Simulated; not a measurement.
**AlGaH (doublet): one geometry, many settings at distance Al1–Ga2 = 2.671 Å**

Aim: run AlGaH (doublet) at one geometry under a spread of methods and options, and see what each costs and gives.

Program: an electronic-structure code, Gaussian basis. Level of theory: the settings change from run to run. These are calculated values, not measurements.

15 further runs of the same task are left out: 14 that didn't finish, 1 set aside as unsound or not needed.

### 1 What is computed

The geometry derives from a PBE0/def2-TZVP stationary point (not a proven minimum). One bond is set to the value named and the two fragments are kept rigid. No spin-orbit coupling is included. The filled d shell of Ga may be among the frozen orbitals whatever the setting's name suggests; the logs give the count.

3 atoms, charge 0, spin multiplicity 2.

Atoms are counted from 1 here; the program's logs count them from 0.

Bond lengths: Al1–Ga2 2.671 Å, Al1–H3 1.622 Å. Angles: Ga2–Al1–H3 180.0°.

### 2 CCSDT on UHF/6-31G

File in.yaml:

```yaml
crystal:
  periodic: [false, false, false]
  atoms:
    - {symbol: Al, position_ang: [0.000000, 0.000000, 0.349567]}
    - {symbol: Ga, position_ang: [0.000000, 0.000000, -2.320933]}
    - {symbol: H, position_ang: [0.000000, 0.000000, 1.971367]}
basis:
  gaussian: {orbitals: 6-31G}
magnetization: {spin_polarized: true, initial_magnetization: 1}
correlation: {method: ccsdt, electrons: outside_noble_gas, diis_vectors: 4}
scf: {omitted_lower_state_checks: [cluster_reference]}
```

Run with:

```sh
$ dft run in.yaml --threads 1 --pin off --events-out ev --progress --plain --max-ram 2393MiB
```

What it wrote, shortened:

```text
Functional definition: HF
  name "HF"
  cite "Fock, Z. Phys. 61, 126 (1930) doi:10.1007/BF01340294"
  parent pbe
[...]
720 factors; integrals over basis functions are off by at most 8.6e-8 eV
[...]
mean field -58921.82740505 eV, -2165.3372184865 hartree, gradient 3.3e-6 eV, S^2 0.761539; 8 other end points of the search recorded, 0 dependent functions left out
19 core orbitals not correlated: weight in the atoms' cores, before any rotation towards them, 0.999 or more for the frozen orbitals, at most 0.000 for the correlated occupied ones
reference -58921.82740505 eV, -2165.3372184865 hartree; 4, 3 occupied and 21, 22 virtual orbitals, 720 factors
second order -1.49386598 eV of doubles, -0.00000000 eV of singles
cycle   1  -1.92216690 eV  change   -4.3e-1 eV  update   8.2e-2
[...]
cycle  20  -2.27318208 eV  change   -2.4e-7 eV  update   7.2e-7
Total energy: -58924.10058713 eV, -2165.4207563871 hartree
Checks for a lower state left out: cluster_reference
```

Run time: 2.6 s. Hardware: 1 thread of Arm Neoverse V2, shared host.

From the report: ⟨S²⟩ of the determinant 0.762 (pure doublet: 0.75); correlation -2.2732 eV; T1 0.027; largest double amplitude 0.09.

### 3 CASSCF(3,8)/6-31G

File in.yaml:

```yaml
crystal:
  periodic: [false, false, false]
  atoms:
    - {symbol: Al, position_ang: [0.000000, 0.000000, 0.349567]}
    - {symbol: Ga, position_ang: [0.000000, 0.000000, -2.320933]}
    - {symbol: H, position_ang: [0.000000, 0.000000, 1.971367]}
basis:
  gaussian: {orbitals: 6-31G, point_charges: [{charge: -0.50, position_ang: [4.248, 0.460, -0.411]}]}
magnetization: {spin_polarized: false, initial_magnetization: 1}
hamiltonian: {pseudopotentials: {relativity: none}}
correlation: {active_space: {window: {electrons: 3, orbitals: 8}}}
output: {forces: true}
```

Same command.

What it wrote, shortened:

```text
Functional definition: HF
  name "HF"
  cite "Fock, Z. Phys. 61, 126 (1930) doi:10.1007/BF01340294"
  parent pbe
[...]
420 factors; integrals over basis functions are off by at most 2.1e-4 eV
[...]
mean field -58921.98735567 eV, -2165.3430965635 hartree, gradient 8.5e-7 eV, S^2 0.750000; 6 other end points of the search recorded, 0 dependent functions left out
reference -58921.98735567 eV, -2165.3430965635 hartree; 23, 22 occupied and 21, 22 virtual orbitals, 420 factors
state -58922.77043434 eV, -2165.3718741738 hartree
[...]
Total energy: -58922.77043434 eV, -2165.3718741738 hartree
Atom 0 at     0.000000     0.000000     0.349567 Å, force     0.062187     0.006734     0.193285 eV/Å
Atom 1 at     0.000000     0.000000    -2.320933 Å, force     0.045462     0.004923    -0.337538 eV/Å
Atom 2 at     0.000000     0.000000     1.971367 Å, force     0.002266     0.000245     0.152289 eV/Å
Dipole moment:     0.147455     0.015967    -0.111643 e Å
```

Run time: 5 s. Hardware: 1 thread of Arm Neoverse V2, shared host.

From the report: 224 determinants; active occupations 1.91, 1.00, 0.04, 0.03, 0.02, 0.00, 0.00, 0.00.

### 4 MRCISD+Q(7,6)/6-31G

File in.yaml:

```yaml
crystal:
  periodic: [false, false, false]
  atoms:
    - {symbol: Al, position_ang: [0.000000, 0.000000, 0.349567]}
    - {symbol: Ga, position_ang: [0.000000, 0.000000, -2.320933]}
    - {symbol: H, position_ang: [0.000000, 0.000000, 1.971367]}
basis:
  gaussian: {orbitals: 6-31G, point_charges: [{charge: -1.00, position_ang: [4.613, -0.233, 0.450]}]}
magnetization: {spin_polarized: false, initial_magnetization: 1}
hamiltonian: {pseudopotentials: {relativity: none}}
correlation: {method: fic_mrcisd_q, electrons: outside_noble_gas, active_space: {window: {electrons: 7, orbitals: 6}}}
```

Launched as before.

What it wrote, shortened:

```text
Functional definition: HF
  name "HF"
  cite "Fock, Z. Phys. 61, 126 (1930) doi:10.1007/BF01340294"
  parent pbe
[...]
420 factors; integrals over basis functions are off by at most 2.1e-4 eV
[...]
mean field -58922.12335204 eV, -2165.3480943377 hartree, gradient 2.3e-6 eV, S^2 0.750000; 7 other end points of the search recorded, 0 dependent functions left out
reference -58922.12335204 eV, -2165.3480943377 hartree; 23, 22 occupied and 21, 22 virtual orbitals, 420 factors
state -58922.88944814 eV, -2165.3762478503 hartree
contracted CI cycle   1: correlation 0.00000000 eV, 0.0000000000 hartree, residual 6.82e0 eV
contracted CI cycle   2: correlation -1.30068709 eV, -0.0477993687 hartree, residual 1.88e0 eV
contracted CI cycle   3: correlation -1.40998595 eV, -0.0518160279 hartree, residual 5.85e-1 eV
contracted CI cycle   4: correlation -1.42135612 eV, -0.0522338738 hartree, residual 2.24e-1 eV
contracted CI cycle   5: correlation -1.42313520 eV, -0.0522992540 hartree, residual 1.05e-1 eV
contracted CI cycle   6: correlation -1.42355230 eV, -0.0523145821 hartree, residual 5.20e-2 eV
contracted CI cycle   7: correlation -1.42364076 eV, -0.0523178329 hartree, residual 2.45e-2 eV
contracted CI cycle   8: correlation -1.42365837 eV, -0.0523184802 hartree, residual 9.24e-3 eV
contracted CI cycle   9: correlation -1.42366066 eV, -0.0523185644 hartree, residual 3.00e-3 eV
contracted CI cycle  10: correlation -1.42366093 eV, -0.0523185742 hartree, residual 1.10e-3 eV
state -58922.88944814 eV, -2165.3762478503 hartree; corrected -58924.40142749 eV, -2165.4318120663 hartree
Total energy: -58924.40142749 eV, -2165.4318120663 hartree
```

Wall time 2.4 s (1 thread of Arm Neoverse V2, shared host).

From the report: 300 determinants; active occupations 2.00, 1.98, 1.94, 0.98, 0.05, 0.05.

### 5 BCCD on ROHF/6-31G

File in.yaml:

```yaml
crystal:
  periodic: [false, false, false]
  atoms:
    - {symbol: Al, position_ang: [0.000000, 0.000000, 0.349567]}
    - {symbol: Ga, position_ang: [0.000000, 0.000000, -2.320933]}
    - {symbol: H, position_ang: [0.000000, 0.000000, 1.971367]}
basis:
  gaussian: {orbitals: 6-31G}
magnetization: {spin_polarized: false, initial_magnetization: 1}
correlation: {method: bccd, electrons: valence, diis_vectors: 4}
output: {forces: true}
```

Launched as before.

What it wrote, shortened:

```text
Functional definition: HF
  name "HF"
  cite "Fock, Z. Phys. 61, 126 (1930) doi:10.1007/BF01340294"
  parent pbe
[...]
420 factors; integrals over basis functions are off by at most 2.1e-4 eV
[...]
mean field -58921.80186857 eV, -2165.3362800382 hartree, gradient 6.1e-7 eV, S^2 0.750000; 7 other end points of the search recorded, 0 dependent functions left out
[...]
determinant -58921.80186857 eV, -2165.3362800382 hartree, with singles and doubles -58928.17755057 eV, -2165.5705820302 hartree
determinant -58919.64861191 eV, -2165.2571493156 hartree, with singles and doubles -58926.43663899 eV, -2165.5066047094 hartree
determinant -58919.48068554 eV, -2165.2509781351 hartree, with singles and doubles -58926.07805373 eV, -2165.4934269442 hartree
determinant -58919.07808390 eV, -2165.2361827978 hartree, with singles and doubles -58925.73022518 eV, -2165.4806444808 hartree
14 core orbitals not correlated: weight in the atoms' cores, before any rotation towards them, 1.000 or more for the frozen orbitals, at most 0.000 for the correlated occupied ones
reference -58921.80186857 eV, -2165.3362800382 hartree; 9, 8 occupied and 21, 22 virtual orbitals, 420 factors
second order -6.11538177 eV of doubles, -0.01051612 eV of singles
cycle   1  -6.36956844 eV  change    6.1e-3 eV  update   4.8e-3
[...]
cycle  14  -6.36635462 eV  change    1.1e-7 eV  update   6.7e-7
[...]
Total energy: -58928.16822319 eV, -2165.5702392551 hartree
Atom 0 at     0.000000     0.000000     0.349567 Å, force     0.000000     0.000000     0.000791 eV/Å
Atom 1 at     0.000000     0.000000    -2.320933 Å, force    -0.000000    -0.000000    -0.488055 eV/Å
Atom 2 at     0.000000     0.000000     1.971367 Å, force     0.000000     0.000000     0.487265 eV/Å
Dipole moment:     0.000000     0.000000    -0.119544 e Å
```

It took 5.5 s on 1 thread of Arm Neoverse V2, shared host.

From the report: correlation -6.3664 eV; largest double amplitude 0.08.

### 6 CCSDT(Q) on UHF/6-31G*

File in.yaml:

```yaml
crystal:
  periodic: [false, false, false]
  atoms:
    - {symbol: Al, position_ang: [0.000000, 0.000000, 0.349567]}
    - {symbol: Ga, position_ang: [0.000000, 0.000000, -2.320933]}
    - {symbol: H, position_ang: [0.000000, 0.000000, 1.971367]}
basis:
  gaussian: {orbitals: "6-31G*"}
magnetization: {spin_polarized: true, initial_magnetization: 1}
correlation: {method: ccsdt_q, electrons: outside_noble_gas}
```

Same command.

What it wrote, shortened:

```text
Functional definition: HF
  name "HF"
  cite "Fock, Z. Phys. 61, 126 (1930) doi:10.1007/BF01340294"
  parent pbe
[...]
871 factors; integrals over basis functions are off by at most 1.2e-7 eV
[...]
mean field -58923.48016619 eV, -2165.3979563383 hartree, gradient 2.3e-6 eV, S^2 0.867019; 20 other end points of the search recorded, 0 dependent functions left out
determinant -58923.48016619 eV, -2165.3979563383 hartree, with singles and doubles -58926.55947685 eV, -2165.5111189178 hartree
determinant -58922.18916014 eV, -2165.3505127407 hartree, with singles and doubles -58925.10195863 eV, -2165.4575561111 hartree
determinant -58922.07465144 eV, -2165.3463046238 hartree, with singles and doubles -58925.12197564 eV, -2165.4582917227 hartree
determinant -58921.98660498 eV, -2165.3430689761 hartree, with singles and doubles -58925.03119280 eV, -2165.4549555146 hartree
[...]
determinant -58923.47764219 eV, -2165.3978635830 hartree, with singles and doubles -58926.56960763 eV, -2165.5114912171 hartree
determinant -58923.48016619 eV, -2165.3979563383 hartree, with singles and doubles -58926.56248735 eV, -2165.5112295515 hartree
determinant -58923.47764219 eV, -2165.3978635830 hartree, with singles and doubles -58926.56557554 eV, -2165.5113430402 hartree
19 core orbitals not correlated: weight in the atoms' cores, before any rotation towards them, 1.000 or more for the frozen orbitals, at most 0.000 for the correlated occupied ones
reference -58923.47764219 eV, -2165.3978635830 hartree; 4, 3 occupied and 33, 34 virtual orbitals, 871 factors
second order -2.27087551 eV of doubles, -0.00000000 eV of singles
cycle   1  -2.79411937 eV  change   -5.2e-1 eV  update   8.8e-2
[...]
cycle  18  -3.24033470 eV  change   -1.2e-7 eV  update   5.4e-7
perturbative correction -0.00631344 eV, -0.0002320148 hartree
Total energy: -58926.72429034 eV, -2165.5171757017 hartree
```

Run time: 23 s. Hardware: 1 thread of Arm Neoverse V2, shared host.

From the report: ⟨S²⟩ of the determinant 0.776 (pure doublet: 0.75); correlation -3.2466 eV; T1 0.032; largest double amplitude 0.09.

### 7 The runs in one table

Where basis and cores are those of an earlier FCI/6-31G run (-58924.1052 eV), and the state is the same kind, the miss against it is given.

```tsv
level	correlated	functions	energy (eV)	from FCI (meV)	time
CCSDT on UHF/6-31G	outside noble gas	44	-58924.1006	4.6	2.6 s
CASSCF(3,8)/6-31G (beside a point charge)		44	-58922.7704		5 s
MRCISD+Q(7,6)/6-31G (beside a point charge)	outside noble gas	44	-58924.4014		2.4 s
BCCD on ROHF/6-31G	valence	44	-58928.1682		5.5 s
CCSDT(Q) on UHF/6-31G*	outside noble gas	56	-58926.7243		23 s
```

### 8 Outcome

```
quantity                                               value
    runs                                                   5
quickest  MRCISD+Q(7,6)/6-31G (beside a point charge), 2.4 s
 slowest                        CCSDT(Q) on UHF/6-31G*, 23 s
```

In words: Total energies in different bases, with other cores or another treatment of relativity can't be set against each other. CCSDT(Q) on UHF/6-31G* took 10 times as long as MRCISD+Q(7,6)/6-31G (beside a point charge); the jobs differ in more than the method.
